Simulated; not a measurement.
# CdTe: interstitial O, part 2 of 3

What does interstitial O do to the electrons of CdTe? The defect is relaxed in a supercell and its densities are compared with the perfect crystal's.

DFT PBE, scalar-relativistic, plane waves, PAW. The steps go on from the part before.

**4. The neutral defect**

The COD entry's cell or inner coordinates are ideal or old and differ from later refinements, so a difference from it is no clean test against experiment.

input.yaml reads:

```yaml
crystal:
  lattice:
    - [0.0, 9.615, 9.615]
    - [9.615, 0.0, 9.615]
    - [9.615, 9.615, 0.0]
  atoms:
    - { symbol: Cd, position: [-0.0124507104, 0.0141942887, -0.0115913804] }
    - { symbol: Cd, position: [-0.0018002405, -0.0163336137, 0.3386357265] }
    - { symbol: Cd, position: [-0.0179388713, -0.0076139979, 0.682010801] }
    - { symbol: Cd, position: [0.0362122224, 0.2953863811, -0.0265737642] }
    - { symbol: Cd, position: [-0.0311904691, 0.3055343103, 0.3322122409] }
    - { symbol: Cd, position: [0.0059610091, 0.3368020627, 0.616066995] }
    - { symbol: Cd, position: [0.0544853291, 0.6764309801, -0.0148569056], spin: 0.2 }
    - { symbol: Cd, position: [0.0045134734, 0.6550066348, 0.3312904932] }
    - { symbol: Cd, position: [-0.0006408024, 0.6514354571, 0.6786328986] }
    - { symbol: Cd, position: [0.3459955852, 0.0103489135, -0.0009198257] }
    - { symbol: Cd, position: [0.3267710639, 0.0103066393, 0.3360779914] }
    - { symbol: Cd, position: [0.3289932504, -0.000873097, 0.67166993] }
    - { symbol: Cd, position: [0.3177529862, 0.3769243975, 0.0037707994], spin: 0.2 }
    - { symbol: Cd, position: [0.3306935472, 0.3374342356, 0.3239141208] }
    - { symbol: Cd, position: [0.3300572698, 0.335238224, 0.6630382314] }
    - { symbol: Cd, position: [0.3561982584, 0.6843986662, 0.0006633521] }
    - { symbol: Cd, position: [0.331826039, 0.6773191758, 0.3334728335] }
    - { symbol: Cd, position: [0.3424955664, 0.6744289836, 0.6503862264] }
    - { symbol: Cd, position: [0.6448108812, 0.0014496943, 0.0224759289] }
    - { symbol: Cd, position: [0.6669840823, -0.0039147453, 0.3423815533] }
    - { symbol: Cd, position: [0.6672357584, -0.0071270375, 0.6716793234] }
    - { symbol: Cd, position: [0.6876240538, 0.3374453934, -0.0017832035] }
    - { symbol: Cd, position: [0.6509950955, 0.3365723975, 0.3445120208] }
    - { symbol: Cd, position: [0.6454073225, 0.3298989813, 0.6938504035] }
    - { symbol: Cd, position: [0.6978267711, 0.6631770625, 0.0108061213] }
    - { symbol: Cd, position: [0.6839852185, 0.6622789368, 0.3256232356] }
    - { symbol: Cd, position: [0.6675050548, 0.6611523799, 0.6737829043] }
    - { symbol: Te, position: [0.0977450509, 0.05339283, 0.0874836561] }
    - { symbol: Te, position: [0.0775247551, 0.0628334157, 0.4305694531] }
    - { symbol: Te, position: [0.0784881352, 0.087506615, 0.7398230725] }
    - { symbol: Te, position: [-0.0095196019, 0.4376203364, 0.0906825695], spin: 0.2 }
    - { symbol: Te, position: [0.084511971, 0.4104847286, 0.3663398178] }
    - { symbol: Te, position: [0.0811391732, 0.4037465435, 0.7291670945] }
    - { symbol: Te, position: [0.1043194435, 0.7689369239, 0.0852461085] }
    - { symbol: Te, position: [0.0831252328, 0.7332378261, 0.4264126368] }
    - { symbol: Te, position: [0.0909262741, 0.7437921584, 0.7454778722] }
    - { symbol: Te, position: [0.3941329293, 0.1216257648, 0.0869570671] }
    - { symbol: Te, position: [0.4154068627, 0.0874272675, 0.4206556695] }
    - { symbol: Te, position: [0.4158964007, 0.0847830299, 0.750224498] }
    - { symbol: Te, position: [0.4365787887, 0.4335288183, 0.0755833947] }
    - { symbol: Te, position: [0.403187024, 0.4258605338, 0.4138064717] }
    - { symbol: Te, position: [0.3970074717, 0.4252536723, 0.7569215761] }
    - { symbol: Te, position: [0.4449998974, 0.7604479026, 0.0848771671] }
    - { symbol: Te, position: [0.4306507574, 0.7601834626, 0.4019017087] }
    - { symbol: Te, position: [0.4171909212, 0.7494643847, 0.7522824919] }
    - { symbol: Te, position: [0.7405516216, 0.0893830933, 0.0912882525] }
    - { symbol: Te, position: [0.7486617163, 0.0848140372, 0.4216148125] }
    - { symbol: Te, position: [0.732737457, 0.0794634322, 0.7695261794] }
    - { symbol: Te, position: [0.7690815125, 0.411205278, 0.0953907106] }
    - { symbol: Te, position: [0.7251339287, 0.4155252131, 0.4418655304] }
    - { symbol: Te, position: [0.7583581365, 0.4107937329, 0.7482709231] }
    - { symbol: Te, position: [0.7875567653, 0.7565245359, 0.0777549029] }
    - { symbol: Te, position: [0.754583109, 0.7457199979, 0.4229067257] }
    - { symbol: Te, position: [0.7499178606, 0.742326309, 0.7618865126] }
    - { symbol: O, position: [0.1290352841, 0.478667089, 0.0645756909], spin: 0.2 }
magnetization:
  spin_polarized: true
basis:
  ecutwfc: 420
  fft_grid_basis: typed
kpoints:
  mp_grid: { grid: [1, 1, 1] }
hamiltonian:
  xc: pbe
  pseudopotentials: { kind: paw }
scf:
  occupations: { method: gaussian, width: 0.05 }
output:
  forces: true
  stress: false
  eigenvalues: true
  bader: true
  write_density: true
  volumetric_format: npy
  populations: true
```

Started as:

```console
dft run input.yaml --threads 8 --pin off --max-ram 16384MiB --backend cpu --events-out ev --progress --plain --runs-dir out
```

What it wrote:

```text
Warning: RAYON_NUM_THREADS=8 ignored (pool sized by the plan → 8); use --threads N
[... 10 set-up lines as earlier in the session ...]
Crystal: 55 atoms, lattice volume = 1777.779 Å³
Basis set: ecut = 420 eV, 34717 PW (Γ), exchange–correlation on 192×192×192 points (8 copies of the dense FFT grid, shifted against one another)
Bands: 588, of which v1, the nominal top of the filled ones, is band 489 counted from 1 (488 counted from 0)
[... 2 set-up lines as earlier in the session ...]
Magnetic group: BNS 1.1 (UNI 1), of the structure as read, at distance tolerance 1.2e-4 Å
k-points: 1
[... 8 set-up lines as earlier in the session ...]
Starting moments: Σ|m| = 0.8 μB on 4 of 55 sites
[... 2 set-up lines as earlier in the session ...]
SCF iter   1: F=—  HF=-411928.238030 eV  |F-HF|=—  |Δ(HF+E_count)|=         —  Δρ=2.96e-2 (↑2.96e-2 ↓2.84e-2)  dr2=1.61e2  dr2_m=9.88e-2  M=0.174 μB ∫|m|=0.415 μB  β_m=0.30  ethr=3.10e-3  ⟨swp⟩=6.0  Hψ=4192  notcnv=0  defer=75
preconditioner: auto → Resta (q_TF=auto, 2.470 Å⁻¹)  ε∞=4.2  [insulator: Δε(μ)=0.092 eV  Ē_g=10.927 eV  σ=0.050 eV  W_gap=0.79  n_scr=458 (ndim 8)  ℏωp=19.5 eV  f_vac=0.135  D(μ)=15.51/eV (n_scr^D=58)  ε∞_Penn≈4.2]
spin=Collinear: Resta preconditioning applied to the charge; magnetization (m = ρ↑ − ρ↓) channel mixes plain (no charge-response kernel on spin).
SCF iter   2: F=—  HF=-411916.434951 eV  |F-HF|=—  |Δ(HF+E_count)|=    1.18e1  Δρ=1.70e-2 (↑1.54e-2 ↓1.70e-2)  dr2=2.16e1  dr2_m=7.09e-2  M=0.000 μB ∫|m|=0.075 μB  β_m=0.30  ethr=3.10e-3  ⟨swp⟩=3.0  Hψ=2384  notcnv=0  defer=180
SCF iter   3: F=—  HF=-411912.661368 eV  |F-HF|=—  |Δ(HF+E_count)|=    3.77e0  Δρ=8.80e-3 (↑8.15e-3 ↓8.80e-3)  dr2=7.33e0  dr2_m=3.51e-2  M=0.000 μB ∫|m|=0.065 μB  β_m=0.30  ethr=2.21e-3  ⟨swp⟩=3.0  Hψ=1880  notcnv=0  defer=180
[... 5 lines left out ...]
spin-set hold released at iteration 7 (site moments contracting): the magnetisation degrees of freedom join the quasi-Newton model from the next iteration; the mixer history was flushed
[... 4 lines left out ...]
SCF iter  12: F=—  HF=-411910.767389 eV  |F-HF|=—  |Δ(HF+E_count)|=   1.04e-3  Δρ=6.91e-6 (↑4.50e-6 ↓6.91e-6)  dr2=1.70e-6  dr2_m=2.83e-7  M=0.000 μB ∫|m|=0.000 μB  β_m=0.83  ethr=5.44e-9  ⟨swp⟩=2.0  Hψ=1488  notcnv=0  defer=180
SCF iter  13: F=—  HF=-411910.767393 eV  |F-HF|=—  |Δ(HF+E_count)|=   3.89e-6  Δρ=2.72e-6 (↑2.72e-6 ↓2.19e-6)  dr2=2.74e-7  dr2_m=5.67e-8  M=0.000 μB ∫|m|=0.000 μB  β_m=0.92  ethr=1.74e-10  ⟨swp⟩=2.0  Hψ=1764  notcnv=0  defer=180
SCF iter  14: F=-411910.767393 eV  HF=-411910.767393 eV  |F-HF|=1.95e-8  |Δ(HF+E_count)|=   6.94e-7  Δρ=5.03e-7 (↑4.98e-7 ↓5.03e-7)  dr2=2.63e-8  dr2_m=4.89e-10  M=0.000 μB ∫|m|=0.000 μB  ethr=1.02e-11  ⟨swp⟩=13.0  Hψ=6264  notcnv=0
SCF 1 converged in 14 iterations: F = -411910.767393 eV  dr2 = 2.63e-8
WARN: the starting moments were not kept: the SCF closed with an absolute magnetisation of 2.9e-5 μB, where they sum to 0.8 μB in size (4 sites). That is at most 0.1 of that sum. Measured as dr2_m measures the in/out step, that magnetisation stands 1.6e-10 eV from none, at or under the dr2_threshold of 1.0e-7 eV: it is no larger than a step whose dr2_m would equal this threshold. The system may hold no moment; this SCF shows only that its start led to no more than that. To try another start: raise the starting moments (crystal.atoms[].spin, magnetization.per_species, magnetization.initial_magnetization, or on a non-collinear deck that types none of these the spinor_matrix: blocks that start its atoms; where the total moment is fixed, keep their sum and leave initial_magnetization as it is; typed ones take the place of any that the run laid by itself, positive ones on a crystal's lanthanoids without a Hubbard term where scf.initial_density.shell_occupations: [] is typed) or, if the notice of its spin-set hold's release reads "site moments contracting" or "site moments show no strong build", lengthen the hold (scf.mixing.spin_hold: { on: { confirm: 4 } }). Each may lead to a state that holds a moment. A second SCF, from the converged charge density, with the starting moments and any scf.initial_density.shell_occupations laid on it anew, would have followed, and was not run: the deck does not ask for one (magnetization.retry_lost_moments is false, the default). To let it run, set magnetization.retry_lost_moments: true and run the deck again, where that key's refused combinations let it; where memory then withholds it, that run's warning says so.
SCF converged after 14 iterations
Magnetization: 0.0000 μB (489.0000 up, 489.0000 down)
Absolute magnetization: 0.0000 μB (∫|ρ↑−ρ↓|, with the PAW one-centre terms)
Spin contamination: 0.0000 ħ² per cell (⟨S²⟩ above its minimum at these occupations)
Per-site moments (μB) at R_I (Å): [(1.731569617883006e-8, 1.1357201419240601), (7.509259272129289e-9, 1.1472107358037418), (3.508110771792307e-8, 1.142567792570881), (8.401197068166666e-8, 1.1201630088973658), (8.767207001882341e-8, 1.133429612078798), (3.7343185571973326e-8, 1.1458647507782602), (1.6097986195134005e-7, 0.9121765253954416), (1.8563161998454262e-8, 1.1471644518202908), (1.4883352077714912e-8, 1.143218102471812), (9.517248348071714e-9, 1.1445753004912749), (7.406152062249585e-9, 1.146937791430722), (-3.0336271202482133e-9, 1.1436498692184227), (1.1102219497020411e-7, 0.8899479277618222), (1.3330145182067652e-8, 1.1477172723999856), (1.847944761537688e-8, 1.142534728235722), (1.764218059742076e-8, 1.1412314562348247), (3.827378920346883e-9, 1.1466692474460802), (6.3370917243921585e-9, 1.1387250459051532), (-1.7333330358883955e-8, 1.15885621539147), (9.745655219676858e-10, 1.143623943830838), (3.709209149832582e-9, 1.146071111774754), (1.6691488627460355e-7, 1.145503617748355), (3.110425235956952e-10, 1.1367408863717476), (2.4776564879125226e-8, 1.1417405900922475), (-6.38848625105231e-9, 1.1478703528904641), (5.0414911305754075e-9, 1.1464486390594655), (-2.4822021477382806e-10, 1.1467086632310115), (-2.796472983989571e-8, 1.1201630088973658), (-2.15242050341639e-8, 1.133429612078798), (3.034649405188919e-8, 1.1395570516351503), (6.269824083788676e-7, 0.8425185201691153), (-2.4649364138608423e-8, 1.1458647507782602), (-2.0156166465967626e-8, 1.1336554064884066), (-1.8800723536433154e-8, 1.1206851801590743), (8.778962859900632e-9, 1.1466692474460802), (-1.434644719593763e-9, 1.1341054382923919), (-1.5191379861957663e-8, 1.1465984798710969), (2.2669174235380198e-8, 1.146937791430722), (2.669544837846396e-8, 1.1445753004912749), (-1.5968070722282854e-7, 1.1468366229882905), (5.138626768110422e-8, 1.1367408863717476), (-3.947651124733105e-10, 1.1417405900922475), (1.5727127417082064e-8, 1.1412314562348247), (1.40979242694142e-8, 1.1387250459051532), (2.7763327285693893e-8, 1.1436498692184227), (3.300898874498604e-8, 1.1357201419240601), (2.1535792504212616e-8, 1.143623943830838), (9.960901813811257e-9, 1.142567792570881), (2.717309330172757e-7, 1.1546789328627636), (2.3867878101688786e-9, 1.1490353694208841), (3.918376188914593e-8, 1.1475256093060626), (4.4580204066414866e-8, 1.1464486390594655), (1.8735944176068972e-8, 1.146799274036227), (1.5477821890853827e-8, 1.143218102471812), (-7.959559617148768e-6, 0.8425185201691153)]
Free energy (F): -411910.767393 eV
Harris-Foulkes:  -411910.767393 eV  (|F-HF|=1.95e-8)
Internal energy: -411910.767393 eV  (E = F + TS)
E sigma→0 (E₀):  -411910.767393 eV
Fermi energy:    8.437064 eV
--- Per-component energies (eV) ---
  E_band       = -20848.065914
  E_kinetic    = 18719.042931
  E_local      = -143914.832781  (includes V_loc(G=0)·N_el)
  E_nonlocal   = -7417.191022
  E_hartree    = 72785.341017
  E_xc         = -8214.488840
  E_vxc        = -8908.055570  (∫ρ·V_xc dr)
  E_paw        = -236302.255769  (= ΣΔE_a)
  E_vpaw       = -24897.732494  (= ΣTr[D̂ρ^β])
  E_aug_tail   = -0.002375  (compensation charges beyond the density's cutoff)
  E_ewald      = -107566.380555
  E_smearing   = -0.000000  (= −TS)
  E_closure    = -0.000000  (closes the sum)
  Σ components = -411910.767393   (vs F -411910.767393, Δ=0.00e0)
--- Forces (eV/Å), atoms counted from 1 ---
  atom   1  Cd     0.00548296     0.00238757     0.00360312
  atom   2  Cd    -0.00231586    -0.00822334     0.00096251
  atom   3  Cd     0.00269226    -0.00086589     0.00741472
  atom   4  Cd     0.00589421     0.00257115    -0.01196124
  atom   5  Cd    -0.00078744     0.00550293     0.00808210
  atom   6  Cd    -0.00067356    -0.00115244    -0.00309536
  atom   7  Cd     0.00498259     0.01142164    -0.00501169
  atom   8  Cd     0.00034050    -0.00117587    -0.00308793
  atom   9  Cd    -0.00277355    -0.00463638    -0.00365751
  atom  10  Cd    -0.00185321    -0.00297730    -0.00813760
  atom  11  Cd     0.00324828     0.00322929     0.00324040
  atom  12  Cd     0.00004263    -0.00214048    -0.00047007
  atom  13  Cd     0.00886764     0.01451271     0.00402557
  atom  14  Cd    -0.00535494    -0.00190470    -0.00044425
  atom  15  Cd    -0.00365026     0.00016657    -0.00143388
  atom  16  Cd    -0.00028934     0.00395619    -0.00180483
  atom  17  Cd    -0.00373421    -0.00123488     0.00090493
  atom  18  Cd     0.00120396     0.00173272     0.00611669
  atom  19  Cd     0.00187358     0.00489244     0.00413428
  atom  20  Cd    -0.00135610    -0.00191484     0.00171290
  atom  21  Cd    -0.00248312    -0.00261922     0.00059126
  atom  22  Cd     0.01020149     0.01000529     0.00808904
  atom  23  Cd    -0.00705896    -0.00601119    -0.00051605
  atom  24  Cd     0.00009781     0.00783953     0.00535419
  atom  25  Cd    -0.00224756     0.00586290    -0.00590493
  atom  26  Cd     0.00087318     0.00083897     0.00392173
  atom  27  Cd    -0.00199511    -0.00004439    -0.00196170
  atom  28  Te    -0.00626013     0.00200430    -0.00259657
  atom  29  Te    -0.00082367     0.01013727    -0.01049829
  atom  30  Te    -0.00187469    -0.00114797    -0.00066792
  atom  31  Te     0.00352758    -0.02002089     0.00952316
  atom  32  Te     0.00356053    -0.00074504     0.00059797
  atom  33  Te     0.00348331     0.00033896    -0.00003301
  atom  34  Te    -0.00220801    -0.00070285     0.00084476
  atom  35  Te     0.00324084     0.00043904     0.00186600
  atom  36  Te    -0.00645528    -0.00259668     0.00037947
  atom  37  Te     0.00144301    -0.00079066     0.00377520
  atom  38  Te     0.00031762    -0.00073661     0.00066748
  atom  39  Te     0.00168486     0.00023957     0.00207731
  atom  40  Te     0.00139397    -0.00010965    -0.00129733
  atom  41  Te     0.00283209    -0.00051668    -0.00022206
  atom  42  Te    -0.00443195    -0.00673196    -0.00150555
  atom  43  Te     0.00085345    -0.00006622    -0.00055711
  atom  44  Te     0.00318456     0.00010159    -0.00312416
  atom  45  Te    -0.00058027    -0.00243284    -0.00064547
  atom  46  Te    -0.00196690    -0.00037510    -0.00028687
  atom  47  Te     0.00138715     0.00301025     0.00099772
  atom  48  Te     0.00014901    -0.00043354    -0.00068396
  atom  49  Te    -0.01226628    -0.00697851     0.00032326
  atom  50  Te     0.00268696    -0.00047300    -0.00292469
  atom  51  Te    -0.00232699    -0.00235792     0.00020052
  atom  52  Te    -0.00131099    -0.00029006    -0.00070627
  atom  53  Te    -0.00036307     0.00049683     0.00054355
  atom  54  Te     0.00031956    -0.00065702     0.00196991
  atom  55  O      0.00157012    -0.00859076    -0.00866279
  max |Σ_I F_I| component: 3.28e-5 eV/Å
--- Band table (eV) ---
[... 2 lines left out ...]
--- Löwdin populations: 55 sites ---
  site symbol       q [e]    m [muB]
     0     Cd     18.8247     0.0000
     1     Cd     18.8225    -0.0000
     2     Cd     18.8240     0.0000
     3     Cd     18.8872     0.0000
     4     Cd     18.8648     0.0000
     5     Cd     18.8575     0.0000
     6     Cd     18.7959     0.0000
     7     Cd     18.8283     0.0000
     8     Cd     18.8208     0.0000
     9     Cd     18.8269     0.0000
    10     Cd     18.8235    -0.0000
    11     Cd     18.8203    -0.0000
    12     Cd     18.7691     0.0000
    13     Cd     18.8265    -0.0000
    14     Cd     18.8232     0.0000
    15     Cd     18.8239    -0.0000
    16     Cd     18.8237    -0.0000
    17     Cd     18.8246    -0.0000
    18     Cd     18.8533    -0.0000
    19     Cd     18.8221    -0.0000
    20     Cd     18.8225     0.0000
    21     Cd     18.8448     0.0000
    22     Cd     18.8272    -0.0000
    23     Cd     18.8277     0.0000
    24     Cd     18.8301    -0.0000
    25     Cd     18.8286    -0.0000
    26     Cd     18.8223    -0.0000
    27     Te     16.9460    -0.0000
    28     Te     16.9502    -0.0000
    29     Te     16.9626     0.0000
    30     Te     16.0850     0.0000
    31     Te     16.8912    -0.0000
    32     Te     16.9475    -0.0000
    33     Te     16.9383     0.0000
    34     Te     16.9597     0.0000
    35     Te     16.9410     0.0000
    36     Te     16.9439     0.0000
    37     Te     16.9680     0.0000
    38     Te     16.9669     0.0000
    39     Te     16.9478    -0.0000
    40     Te     16.9556     0.0000
    41     Te     16.9473     0.0000
    42     Te     16.9552     0.0000
    43     Te     16.9578     0.0000
    44     Te     16.9719     0.0000
    45     Te     16.9579     0.0000
    46     Te     16.9652     0.0000
    47     Te     16.9692     0.0000
    48     Te     16.8596     0.0000
    49     Te     16.9702     0.0000
    50     Te     16.9593     0.0000
    51     Te     16.9086     0.0000
    52     Te     16.9672     0.0000
    53     Te     16.9646     0.0000
    54      O      7.0140    -0.0000
  spilling = 0.005994 (of n_electrons = 978.000000)
--- Bader charges: 55 sites ---
  site symbol  charge [e]  shift [e]    m [muB]
     0     Cd      0.5425     0.0016     0.0000
     1     Cd      0.5515     0.0016     0.0000
     2     Cd      0.5454     0.0016     0.0000
     3     Cd      0.4832     0.0016     0.0000
     4     Cd      0.5142     0.0014     0.0000
     5     Cd      0.5455     0.0011     0.0000
     6     Cd      0.6952     0.0016     0.0000
     7     Cd      0.5516     0.0014     0.0000
     8     Cd      0.5538     0.0015     0.0000
     9     Cd      0.5457     0.0016     0.0000
    10     Cd      0.5503     0.0015     0.0000
    11     Cd      0.5537     0.0016     0.0000
    12     Cd      0.7305     0.0012     0.0000
    13     Cd      0.5510     0.0015     0.0000
    14     Cd      0.5455     0.0016     0.0000
    15     Cd      0.5545     0.0015     0.0000
    16     Cd      0.5533     0.0015     0.0000
    17     Cd      0.5529     0.0015     0.0000
    18     Cd      0.5412     0.0011     0.0000
    19     Cd      0.5514     0.0016     0.0000
    20     Cd      0.5502     0.0016     0.0000
    21     Cd      0.5282     0.0014     0.0000
    22     Cd      0.5428     0.0015     0.0000
    23     Cd      0.5421     0.0016     0.0000
    24     Cd      0.5558     0.0013     0.0000
    25     Cd      0.5526     0.0014     0.0000
    26     Cd      0.5515     0.0016     0.0000
    27     Te     -0.5318     0.0016     0.0000
    28     Te     -0.5379     0.0016     0.0000
    29     Te     -0.5518     0.0015     0.0000
    30     Te      0.2199     0.0031     0.0000
    31     Te     -0.4951     0.0011     0.0000
    32     Te     -0.5401     0.0015     0.0000
    33     Te     -0.5244     0.0017     0.0000
    34     Te     -0.5516     0.0015     0.0000
    35     Te     -0.5375     0.0016     0.0000
    36     Te     -0.5518     0.0013     0.0000
    37     Te     -0.5550     0.0016     0.0000
    38     Te     -0.5544     0.0016     0.0000
    39     Te     -0.5327     0.0015     0.0000
    40     Te     -0.5417     0.0017     0.0000
    41     Te     -0.5432     0.0016     0.0000
    42     Te     -0.5487     0.0015     0.0000
    43     Te     -0.5498     0.0015     0.0000
    44     Te     -0.5624     0.0015     0.0000
    45     Te     -0.5424     0.0016     0.0000
    46     Te     -0.5531     0.0016     0.0000
    47     Te     -0.5535     0.0015     0.0000
    48     Te     -0.5342     0.0009     0.0000
    49     Te     -0.5527     0.0014     0.0000
    50     Te     -0.5530     0.0014     0.0000
    51     Te     -0.5335     0.0011     0.0000
    52     Te     -0.5545     0.0016     0.0000
    53     Te     -0.5546     0.0016     0.0000
    54      O     -1.1145     0.0015     0.0000
  estimated error of the sums over rays = 4.9e-4 e
```

Wall time 1.7 min (8 threads of Arm Neoverse V2, shared host); peak memory 5.1 GiB.

Density of the defect cell less that of the perfect one in a lattice plane of the grid's cell (edges 13.60 and 13.60 Å, at 0.085 of the third edge), which holds Te.

Ten even steps from ' ' (-13.20 e/Å³) to '@' (13.29 e/Å³):
```
====++++++++======++========++++++==============
====++============++++==========++++============
==++++++++========++++++++==========++++++======
====##**++++========****++++========++++++++====
==--..##++++++====--..%%++++======--..@@**++====
========++++==++++======++++==++++======++++====
==++============++++============++++============
====++============++============++++++==========
====++++==========++++============++++++++++++++
++==++**++========++++++++==========++++++++++++
@@--::**++++======--****++++======--++++++++++%%
##++  ::==++++++====..++++++========::##++++++++
++++========++++++==============++====++++++====
================================++++============
==================================++============
==============++++++++==========++++============
==============++++%%**++========++++++==========
==--..==========++==============++++++==========
==++##**++====++====::--==++++++================
==++++++++++====++==========++++++==============
```
Columns run along the first of these edges and rows up along the second, over one cell in 24 and 20 even steps from the bottom left corner. Atoms in the plane (fractional): Te at (0.10, 0.05), Te at (0.99, 0.44), Te at (0.10, 0.77), Te at (0.39, 0.12), Te at (0.44, 0.43), Te at (0.44, 0.76), Te at (0.74, 0.09), Te at (0.77, 0.41), Te at (0.79, 0.76).

(Part 2 of 3 ends here.)
